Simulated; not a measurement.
# MgZn2Te3: a trial structure relaxed

Aim: relax a trial structure of MgZn2Te3 and see where it ends.

Computed with an electronic-structure code (DFT PBE, scalar-relativistic, plane waves, PAW, unless a step's input says otherwise).

**1. The system as given**

The structure is trigonal, space group P-3m1 (No. 164). Conventional cell: a = 4.139 Å, b = 4.139 Å, c = 20.220 Å, α = 90.00°, β = 90.00°, γ = 120.00°. Mg (site symmetry 3m) is surrounded by 6 Te at 2.92 Å. Zn (site symmetry -3m) is surrounded by 6 Te at 2.92 Å. Zn (site symmetry 3m) has 6 Te at 2.92 Å as nearest neighbours. Te (site symmetry 3m) is surrounded by 3 Zn at 2.92 Å and 3 Mg at 2.92 Å. Te (site symmetry 3m) is surrounded by 6 Zn at 2.92 Å. Around Te (site symmetry 3m) lie 3 Mg at 2.92 Å and 3 Zn at 2.92 Å.

As a file:

```xyz
12
Lattice="4.1393 0.0000 0.0000 -2.0697 3.5847 0.0000 0.0000 0.0000 20.2201" Properties=species:S:1:pos:R:3 pbc="T T T"
Mg    0.0000    0.0000    3.3700
Mg    0.0000    0.0000   16.8500
Zn    0.0000    0.0000   10.1100
Zn    0.0000    0.0000    0.0000
Zn    0.0000    0.0000    6.7400
Zn    0.0000    0.0000   13.4800
Te    0.0000    2.3898    1.6850
Te    0.0000    2.3898    8.4250
Te    0.0000    2.3898   15.1650
Te    2.0697    1.1949    5.0550
Te    2.0697    1.1949   11.7950
Te    2.0697    1.1949   18.5351
```

The start is an ordering of an alloy on its end members' structure types: elements ordered on the sites of the MgTe type, Zn/Mg on Mg (P-3m1, No. 164).

**2. The guess as it stands, on a coarse mesh**

Input file input.yaml:

```yaml
crystal:
  lattice:
    - [4.13931207, 0.0, 0.0]
    - [-2.06965604, 3.58474941, 0.0]
    - [0.0, 0.0, 20.22005501]
  atoms:
    - { symbol: Mg, position: [0.0, 0.0, 0.16666667] }
    - { symbol: Mg, position: [0.0, 0.0, 0.83333333] }
    - { symbol: Zn, position: [0.0, 0.0, 0.5] }
    - { symbol: Zn, position: [0.0, 0.0, 0.0] }
    - { symbol: Zn, position: [0.0, 0.0, 0.33333333] }
    - { symbol: Zn, position: [0.0, 0.0, 0.66666667] }
    - { symbol: Te, position: [0.33333333, 0.66666667, 0.08333333] }
    - { symbol: Te, position: [0.33333333, 0.66666667, 0.41666667] }
    - { symbol: Te, position: [0.33333333, 0.66666667, 0.75] }
    - { symbol: Te, position: [0.66666667, 0.33333333, 0.25] }
    - { symbol: Te, position: [0.66666667, 0.33333333, 0.58333333] }
    - { symbol: Te, position: [0.66666667, 0.33333333, 0.91666667] }
basis:
  ecutwfc: 420
kpoints:
  mp_grid: { grid: [6, 6, 1] }
hamiltonian:
  xc: pbe
scf:
  occupations: { method: gaussian, width: 0.1 }
  lower_state_search: "off"
output:
  forces: true
  stress: true
  eigenvalues: true
```

On the command line:

```
> dft run input.yaml --threads 1 --pin off --max-ram 2560MiB --backend cpu --events-out ev --progress --plain --runs-dir out
```

What it wrote, cut to the lines that bear on the results:

```text
Warning: RAYON_NUM_THREADS=1 ignored (pool sized by the plan → 1); use --threads N
[...]
Pseudopotentials: kind: paw
Pseudopotential: Mg, paw, valence charge 10, recommended cutoff 420 eV (normal), Mg.paw
Pseudopotential: Zn, paw, valence charge 12, recommended cutoff 420 eV (normal), Zn.paw
Pseudopotential: Te, paw, valence charge 16, recommended cutoff 420 eV (normal), Te.paw
Functional definition: PBE
[...]
Crystal: 12 atoms, lattice volume = 300.033 Å³
Basis set: ecut = 420 eV, 5767 PW (Γ), exchange–correlation on 60×60×288 points (8 copies of the dense FFT grid, shifted against one another)
Bands: 99, of which v1, the nominal top of the filled ones, is band 82 counted from 1 (81 counted from 0)
[...]
Entropy (-TS):   -0.010290 eV (-0.858 meV/atom)
Fermi energy:    8.754123 eV
[...]
--- Forces (eV/Å), atoms counted from 1 ---
  atom   1  Mg     0.00000000     0.00000000    -0.02406777
  atom   2  Mg    -0.00000000    -0.00000000     0.02406777
  atom   3  Zn     0.00000000    -0.00000000     0.00000000
  atom   4  Zn     0.00000000     0.00000000     0.00000000
  atom   5  Zn     0.00000000     0.00000000    -0.00016587
  atom   6  Zn    -0.00000000    -0.00000000     0.00016587
  atom   7  Te     0.00000000     0.00000000    -0.44876076
  atom   8  Te     0.00000000     0.00000000    -0.01078280
[...]
--- Stress (GPa, compression-positive) ---
        0.462946       0.000000       0.000000
       -0.000000       0.462946       0.000000
        0.000000       0.000000      -0.095266
  P = ⅓ Tr σ = 0.2769 GPa (2.769 kbar)
--- Band table (eV; the first three rows and the last of 7) ---
[...]
```

Run time: 30 s. Hardware: 1 thread of AMD EPYC, shared host; peak memory 0.69 GiB.

Read-out: pressure 0.3 GPa, largest force 0.45 eV/Å, gap on this mesh none (metal). A guess like this is first relaxed loosely on the coarse mesh.

(Continued in part 2 of 3.)
